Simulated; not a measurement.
# ZrC: response to strain

Aim: deform ZrC (zz strain of -1 %) and compute stress, forces and field gradients with LAPW, PAW and all-electron datasets made for the crystal.

Program: an electronic-structure code. Level of theory: DFT PBEsol, scalar-relativistic. These are calculated values, not measurements.

**1. The starting structure**

Symmetry: Fm-3m, No. 225, cubic system. The conventional cell has a = 4.700 Å, b = 4.700 Å, c = 4.700 Å, α = 90.00°, β = 90.00°, γ = 90.00°. Around Zr (site symmetry m-3m) lie 6 C at 2.35 Å. C (site symmetry m-3m) has 6 Zr at 2.35 Å as nearest neighbours.

Coordinates:

```
CELL_PARAMETERS angstrom
0.00000 2.35021 2.35021
2.35021 0.00000 2.35021
2.35021 2.35021 0.00000
ATOMIC_POSITIONS crystal
Zr 0.50000 0.50000 0.50000
C 0.00000 0.00000 0.00000
```

Atoms are numbered in the order of the input: Zr1, C2.

**2. After the deformation**

Space group Fm-3m before, I4/mmm after.

**3. Full-potential LAPW**

input.yaml reads:

```yaml
crystal:
  lattice:
    - [0.0, 2.35021, 2.3267079]
    - [2.35021, 0.0, 2.3267079]
    - [2.35021, 2.35021, 0.0]
  atoms:
    - { symbol: Zr, position: [0.5, 0.5, 0.5] }
    - { symbol: C, position: [0.0, 0.0, 0.0] }
kpoints:
  mp_grid: { grid: [15, 15, 15] }
  band_path:
    path:
      - [0.0, 0.0, 0.0]
      - [0.0, 0.5, 0.5]
      - [0.25, 0.75, 0.5]
      - [0.0, 0.5, 0.0]
      - [0.0, 0.0, 0.0]
      - [0.5, 0.5, 0.0]
      - [0.3775380063, 0.6224619937, 0.0]
      - [-0.3775380063, 0.3775380063, 0.0]
      - [0.0, 0.0, 0.0]
    npoints: 5
scf:
  occupations: { method: fermi_dirac, width: 0.05 }
hamiltonian:
  xc: pbesol
  pseudopotentials: { kind: all_electron, lapw: { basis_error: 0.00025 } }
output:
  forces: true
  stress: true
  eigenvalues: true
```

Launch:

```console
$ dft run input.yaml --threads 1 --pin off --max-ram 3072MiB --backend cpu --events-out ev --progress --plain --runs-dir out
```

Output, shortened:

```text
LAPW: plane waves up to 8.935 Å⁻¹, error target 2.5e-4 eV per atom; small_component_spin mean_spin; C in spheres of 1.042 Å, 6 of its electrons in bands, Dirac shells []; Zr in spheres of 1.285 Å, 30 of its electrons in bands, Dirac shells []
[...]
Pseudopotentials: kind: all_electron
Pseudopotential: Zr, LAPW, valence charge 30, Koelling and Harmon's equation, gaussian nucleus
Pseudopotential: C, LAPW, valence charge 6, Koelling and Harmon's equation, gaussian nucleus
Functional definition: PBEsol
[...]
Crystal: 2 atoms, lattice volume = 25.703 Å³
Basis set: ecut = 304.1726644902668 eV, 323 PW (Γ), exchange–correlation at level 2
Bands: 22, of which v1, the nominal top of the filled ones, is band 18 counted from 1 (17 counted from 0)
Symmetry: 16 space group operations
Space group: I4/mmm (ITA 139), of the structure as read, at distance tolerance 3.0e-5 Å
k-points: 288 of 3375
[...]
SCF iter   1: F=—  HF=-98908.151166 eV  |F-HF|=—  |Δ(HF+E_count)|=         —  Δρ=1.19e-1  dr2=5.19e0  ethr=1.44e-2  ⟨swp⟩=2.0  Hψ=42411  notcnv=0
[...]
the basis was enlarged: its passes take 262.6 KiB over the memory plan, 1 of 1 planned eigensolver slots
[...]
SCF iter  10: F=-98906.391556 eV  HF=-98906.391556 eV  |F-HF|=4.48e-9  |Δ(HF+E_count)|=   5.77e-8  Δρ=4.26e-6  dr2=5.29e-9  ethr=5.20e-10  ⟨swp⟩=2.0  Hψ=19618  notcnv=0
[...]
NSCF: frozen V_eff on 41 k-points
SCF converged after 10 iterations
Free energy (F): -98906.391556 eV
[...]
E sigma→0 (E₀):  -98906.390317 eV
Entropy (-TS):   -0.002478 eV (-1.239 meV/atom)
Fermi energy:    16.571068 eV
[...]
--- Forces (eV/Å), atoms counted from 1 ---
  atom   1  Zr     0.00000000     0.00000000     0.00000000
  atom   2  C     -0.00000000     0.00000000    -0.00000000
[...]
--- Stress (GPa, compression-positive) ---
       -3.511645       0.000000       0.000000
        0.000000      -3.511645       0.000000
        0.000000       0.000000       0.272262
  P = ⅓ Tr σ = -2.2503 GPa (-22.503 kbar)
--- Band table (eV; the first three rows and the last of 288) ---
  k-point 0: bands = ["-380.6870", "-293.8173", "-293.8173", "-293.8126", "-246.7047", "-151.2544", "-151.2510", "-151.2510", "-151.2411", "-151.2366", "-31.3507", "-9.0874", "-9.0874", "-9.0819", "5.2602", "17.5167", "17.5167", "17.5710", "17.6092", "17.6092", "17.7100", "19.3563"]
[...]
```

It took 59 s on 1 thread of Arm Neoverse V1, shared host; peak memory 0.75 GiB.

Read from it: pressure -2.25 GPa; no gap.

**4. PAW on the default files**

input.yaml reads:

```yaml
crystal:
  lattice:
    - [0.0, 2.35021, 2.3267079]
    - [2.35021, 0.0, 2.3267079]
    - [2.35021, 2.35021, 0.0]
  atoms:
    - { symbol: Zr, position: [0.5, 0.5, 0.5] }
    - { symbol: C, position: [0.0, 0.0, 0.0] }
kpoints:
  mp_grid: { grid: [15, 15, 15] }
scf:
  occupations: { method: fermi_dirac, width: 0.05 }
hamiltonian:
  xc: pbesol
  pseudopotentials: { kind: paw }
output:
  forces: true
  stress: true
  eigenvalues: true
  efg: { contact_densities: true }
  write_density: true
  write_potential: true
  elf: true
  volumetric_format: npy
```

Launch:

```console
$ dft run input.yaml --threads 1 --pin off --max-ram 3072MiB --backend cpu --events-out ev --progress --plain --runs-dir out
```

Output, shortened:

```text
Zr: output.efg is read without spin–orbit coupling, which moves field gradients at and beside such atoms by some per cent and up to a factor of two; PAW files take it under magnetization.noncollinear and magnetization.spin_orbit
[...]
Pseudopotentials: kind: paw
Pseudopotential: Zr, paw, valence charge 12, recommended cutoff 420 eV (normal)
Pseudopotential: C, paw, valence charge 4, recommended cutoff 420 eV (normal)
Functional definition: PBEsol
[...]
Crystal: 2 atoms, lattice volume = 25.703 Å³
Basis set: ecut = 420 eV, 531 PW (Γ), exchange–correlation on 48×48×48 points (8 copies of the dense FFT grid, shifted against one another)
Bands: 12, of which v1, the nominal top of the filled ones, is band 8 counted from 1 (7 counted from 0)
Symmetry: 16 space group operations
Space group: I4/mmm (ITA 139), of the structure as read, at distance tolerance 3.0e-5 Å
k-points: 288 of 3375
[...]
Fermi energy:    14.900800 eV
[...]
--- Forces (eV/Å), atoms counted from 1 ---
  atom   1  Zr     0.00000000     0.00000000     0.00000000
  atom   2  C     -0.00000000     0.00000000    -0.00000000
[...]
--- Stress (GPa, compression-positive) ---
       -3.570159       0.000000       0.000000
        0.000000      -3.570159       0.000000
        0.000000       0.000000       0.216664
  P = ⅓ Tr σ = -2.3079 GPa (-23.079 kbar)
--- PAW observables at the nuclei: V_zz in 10²¹ V/m², potentials from the cell's mean, atoms counted from 1 ---
  atom   1  Zr V_zz =    -1.502149   η = 0.0000   by run symmetry: allowed
            electrostatic potential = -5930.165375 V   contact ρ = 489712.284194 e/Å³
  atom   2  C  V_zz =    -0.108151   η = 0.0000   by run symmetry: allowed
            electrostatic potential = -423.437987 V   contact ρ = 862.694431 e/Å³
--- Band table (eV; the first three rows and the last of 288) ---
  k-point 0: bands = ["-33.0233", "-10.7592", "-10.7592", "-10.7537", "3.5895", "15.8462", "15.8462", "15.9003", "15.9392", "15.9392", "16.0400", "17.6873"]
[...]
```

Wall time 8.1 s (1 thread of Arm Neoverse V1, shared host); peak memory 0.41 GiB.

This run gives: pressure -2.31 GPa; no gap; Vzz Zr1 -1.50 (η = 0.00), C2 -0.11 (η = 0.00) (10²¹ V/m²).

The fields are shown in the conventional cell of this run's space group, carried over from its grid by interpolation.

Density in a lattice plane of the grid's cell (edges 3.32 and 4.65 Å, at 0.000 of the third edge), which holds Zr and C.

Ten even steps from ' ' (0.12 e/Å³) to '@' (4.15 e/Å³):
```
------::..                  ..::----
----::....                  ....::--
::......                      ......
....                              ..
                                    
::....                          ....
++++--::                      ::--++
@@%%##==::                  ::==##%%
%%@@@@##--..              ..--##@@@@
**%%@@%%==..              ..==%%@@%%
%%@@@@##--..              ..--##@@@@
@@%%##==::                  ::==##%%
++++--::                      ::--++
::....                          ....
                                    
....                              ..
::......                      ......
----::....                  ....::--
------::..                  ..::----
------::..                  ..::----
```
Columns run along the first of these edges and rows up along the second, over one cell in 18 and 20 even steps from the bottom left corner. Atoms in the plane (fractional): Zr at (0.00, 0.50), C at (0.00, 0.00).

ELF in the same plane.

Ten even steps from ' ' (0.01) to '@' (0.81):
```
::--##@@@@@@##==::::::==##@@@@@@##--
##%%@@@@@@%%**==::::::==**%%@@@@@@%%
@@@@@@@@%%##++==::::::==++##%%@@@@@@
####******++==--::::::--==++******##
::::::::::::::::::::::::::::::::::::
++==--::........::::::........::--==
@@@@%%**--..  ..::::::..  ..--**%%@@
%%@@@@@@**::......::......::**@@@@@@
--++%%@@%%==......::......==%%@@%%++
  ..##@@@@++......::......++@@@@##..
--++%%@@%%==......::......==%%@@%%++
%%@@@@@@**::......::......::**@@@@@@
@@@@%%**--..  ..::::::..  ..--**%%@@
++==--::........::::::........::--==
::::::::::::::::::::::::::::::::::::
####******++==--::::::--==++******##
@@@@@@@@%%##++==::::::==++##%%@@@@@@
##%%@@@@@@%%**==::::::==**%%@@@@@@%%
::--##@@@@@@##==::::::==##@@@@@@##--
    ++@@@@@@##==::::::==##@@@@@@++  
```
Columns run along the first of these edges and rows up along the second, over one cell in 18 and 20 even steps from the bottom left corner. Atoms in the plane (fractional): Zr at (0.00, 0.50), C at (0.00, 0.00).

Both are smooth fields of the valence electrons: close to the nuclei they are not physical.

Outside the cores ELF peaks at 0.80 in the shell around C, 0.8 Å from C.

**5. All-electron PAW on datasets made for the crystal**

input.yaml: that of step 4 with these lines changed.

```diff
@@ -14,3 +14,3 @@
   xc: pbesol
-  pseudopotentials: { kind: paw }
+  pseudopotentials: { kind: all_electron, datasets: crystal }
 output:
@@ -20,5 +20 @@
   efg: { contact_densities: true }
-  write_density: true
-  write_potential: true
-  elf: true
-  volumetric_format: npy
```

Launch:

```console
$ dft run input.yaml --threads 1 --pin off --max-ram 3072MiB --backend cpu --events-out ev --progress --plain --runs-dir out
```

Output, shortened:

```text
[...]
Zr: output.efg is read without spin–orbit coupling, which moves field gradients at and beside such atoms by some per cent and up to a factor of two; PAW files take it under magnetization.noncollinear and magnetization.spin_orbit
[...]
Pseudopotentials: kind: all_electron
Pseudopotential: Zr, paw, valence charge 12, recommended cutoff 300 eV (normal), Koelling and Harmon's equation, gaussian nucleus
Pseudopotential: C, paw, valence charge 4, recommended cutoff 300 eV (normal), Koelling and Harmon's equation, gaussian nucleus
Functional definition: PBEsol
[...]
Crystal: 2 atoms, lattice volume = 25.703 Å³
Basis set: ecut = 300 eV, 307 PW (Γ), exchange–correlation on 40×40×40 points (8 copies of the dense FFT grid, shifted against one another)
Bands: 12, of which v1, the nominal top of the filled ones, is band 8 counted from 1 (7 counted from 0)
Symmetry: 16 space group operations
[...]
--- Forces (eV/Å), atoms counted from 1 ---
  atom   1  Zr     0.00000000     0.00000000     0.00000000
  atom   2  C     -0.00000000    -0.00000000     0.00000000
[...]
--- Stress (GPa, compression-positive) ---
       -3.512000       0.000000       0.000000
        0.000000      -3.512000       0.000000
        0.000000       0.000000       0.271566
  P = ⅓ Tr σ = -2.2508 GPa (-22.508 kbar)
--- PAW observables at the nuclei: V_zz in 10²¹ V/m², potentials from the cell's mean, atoms counted from 1 ---
  atom   1  Zr V_zz =    -1.511438   η = 0.0000   by run symmetry: allowed
            electrostatic potential = -5928.248440 V   contact ρ = 489774.591887 e/Å³
  atom   2  C  V_zz =    -0.107348   η = 0.0000   by run symmetry: allowed
            electrostatic potential = -422.688530 V   contact ρ = 862.840844 e/Å³
--- Band table (eV; the first three rows and the last of 288) ---
  k-point 0: bands = ["-31.3506", "-9.0872", "-9.0872", "-9.0818", "5.2601", "17.5166", "17.5166", "17.5709", "17.6093", "17.6093"]
[...]
```

Run time: 17 s. Hardware: 1 thread of Arm Neoverse V1, shared host; peak memory 0.58 GiB.

Result: pressure -2.25 GPa; no gap; Vzz Zr1 -1.51 (η = 0.00), C2 -0.11 (η = 0.00) (10²¹ V/m²).

**6. Side by side**

Stress (GPa, compression positive):

| method | xx | yy | zz | yz | xz | xy |
| --- | --- | --- | --- | --- | --- | --- |
| LAPW | -3.51 | -3.51 | 0.27 | 0.00 | 0.00 | 0.00 |
| PAW | -3.57 | -3.57 | 0.22 | 0.00 | 0.00 | 0.00 |
| crystal datasets | -3.51 | -3.51 | 0.27 | 0.00 | 0.00 | 0.00 |

| method | pressure (GPa) | Vzz Zr1 (10²¹ V/m²) | Vzz C2 (10²¹ V/m²) | SCF cycles, all passes |
| --- | --- | --- | --- | --- |
| LAPW | -2.25 | – | – | 10 |
| PAW | -2.31 | -1.50 | -0.11 | 6 |
| crystal datasets | -2.25 | -1.51 | -0.11 | 8 |

**7. Summary of results**

| quantity | value |
| --- | --- |
| pressure | LAPW -2.25, PAW -2.31, crystal datasets -2.25 GPa |
| largest shear or deviatoric stress (LAPW) | 2.52 GPa |

What this shows: The largest part of the stress beyond the pressure is 2.52 GPa in size, in the zz component; the atoms are carried along and not relaxed. No run of the undeformed cell stands beside it, so the pressure holds what the given cell had before the change. PAW: stress within 0.06 GPa of LAPW. Crystal datasets: stress within 0.01 GPa of LAPW.
